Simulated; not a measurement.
# AlN (Fm-3m): G0W0 quasiparticle calculation, by script

How far does GW move the levels of AlN (Fm-3m)? Wanted for AlN (Fm-3m): a G0W0 quasiparticle calculation.

The COD entry that gives the cell may itself be a prediction, so a difference from it is no test against experiment.

All numbers are computed with an electronic-structure code, driven from Python. Level of theory: G0W0 on DFT PBEsol, plane waves, PAW.

## Step 1: The system

Symmetry: Fm-3m, No. 225, cubic system. The conventional cell has a = 3.938 Å, b = 3.938 Å, c = 3.938 Å, α = 90.00°, β = 90.00°, γ = 90.00°. Al (site symmetry m-3m) is surrounded by 6 N at 1.97 Å. N (site symmetry m-3m) has 6 Al at 1.97 Å as nearest neighbours.

The script reads aln.vasp:

```text
AlN
1.0
   0.00000000    1.96900000    1.96900000
   1.96900000    0.00000000    1.96900000
   1.96900000    1.96900000    0.00000000
Al N
1 1
Direct
   0.00000000    0.00000000    0.00000000
   0.50000000    0.50000000    0.50000000
```

## Step 2: The code

Input file aln_gw.py:

```python
"""Quasiparticle gap of AlN by G0W0."""

import dft as az
from ase.io import read

atoms = read("aln.vasp", format="vasp")
aln = az.Crystal.from_ase(atoms)

base = (
    aln.calculation()
    .functional(az.Functional.PBESOL)
    .kpoints(mesh=(6, 6, 6))
    .occupations("fixed")
    .gw(empty_bands=80, screening_cutoff=120, quasiparticle_bands=("v3", "c1"))
)
events = []
outcome = base.session().plan().execute(on_event=events.append, runs_dir="gw_run")
gw = next(e["data"] for e in events if e["event"] == "gw_qp")
top = gw["frontier_bands"]["highest_filled_band"]
for qp in gw["qp"]:
    if qp["ik"] == 0:
        print("band", qp["band"], "shift", round(qp["e_qp_ev"] - qp["eps_ks_ev"], 3), "eV, Z =", round(qp["z"], 3))
for key, label in (("eps_ks_ev", "Kohn-Sham"), ("e_qp_ev", "G0W0")):
    filled = max(qp[key] for qp in gw["qp"] if qp["band"] <= top)
    empty = min(qp[key] for qp in gw["qp"] if qp["band"] > top)
    print(f"{label} gap on the mesh: {empty - filled:.3f} eV")
print("static dielectric eigenvalues (RPA, this mesh):", [round(e, 3) for e in gw["screening"][0]["eps_tensor_eigenvalues"]])
```

## Step 3: The calls as engine input

The engine receives this input:

```yaml
crystal:
  lattice:
    - [0.0, 1.969, 1.969]
    - [1.969, 0.0, 1.969]
    - [1.969, 1.969, 0.0]
  atoms:
    - { symbol: Al, position: [0.0, 0.0, 0.0] }
    - { symbol: "N", position: [0.5, 0.5, 0.5] }
kpoints:
  mp_grid:
    grid: [6, 6, 6]
hamiltonian:
  xc: pbesol
scf:
  occupations:
    method: fixed
gw:
  n_empty_bands: 80
  ecut_chi: 120.0
  qp_bands: [v3, c1]
```

## Step 4: Running it

Started as:

```sh
$ python aln_gw.py
```

What it wrote:

```text
DeckWarning: basis.ecutwfc = 420 eV, auto-derived from the records' recommended cutoffs: set by Al (normal level)
band 2 shift -0.739 eV, Z = 0.811
band 3 shift -0.739 eV, Z = 0.811
band 4 shift -0.739 eV, Z = 0.811
band 5 shift 1.139 eV, Z = 0.822
Kohn-Sham gap on the mesh: 4.981 eV
G0W0 gap on the mesh: 6.456 eV
static dielectric eigenvalues (RPA, this mesh): [4.9, 4.9, 4.9]
```

(Warnings from the package without file and line.)

It took 18 s on 1 thread of Arm Neoverse V1, shared host; peak memory 0.42 GiB.

## Step 5: Size and end state of the run

The report of the run holds:

| item | value |
| --- | --- |
| SCF cycles in all | 6 |
| k-points solved | 16 |
| plane waves | 307 |
| bands | 8 |
| valence electrons | 8 |
| free energy (eV) | -905.65484 |
| Fermi level (eV) | 12.320 |
| lowest empty less highest filled level on the mesh, by band count (eV) | 4.981 |

## Step 6: What came out

```
                    quantity                             value
free energy of the DFT start  -905.6548 eV (-452.8274 eV/atom)
       gap on the mesh (DFT)                           4.98 eV
           quasiparticle gap                          6.456 eV
```

What this shows: On the mesh the gap is 4.98 eV; the true edges may lie between its points. Notes:
- Energy and stress may still move on a finer k-point mesh.
- This is a high-temperature or high-pressure form, not the ambient phase.
- Mesh, empty bands and screening cutoff are small, so the quasiparticle gap isn't converged, and it is read on the mesh points alone.
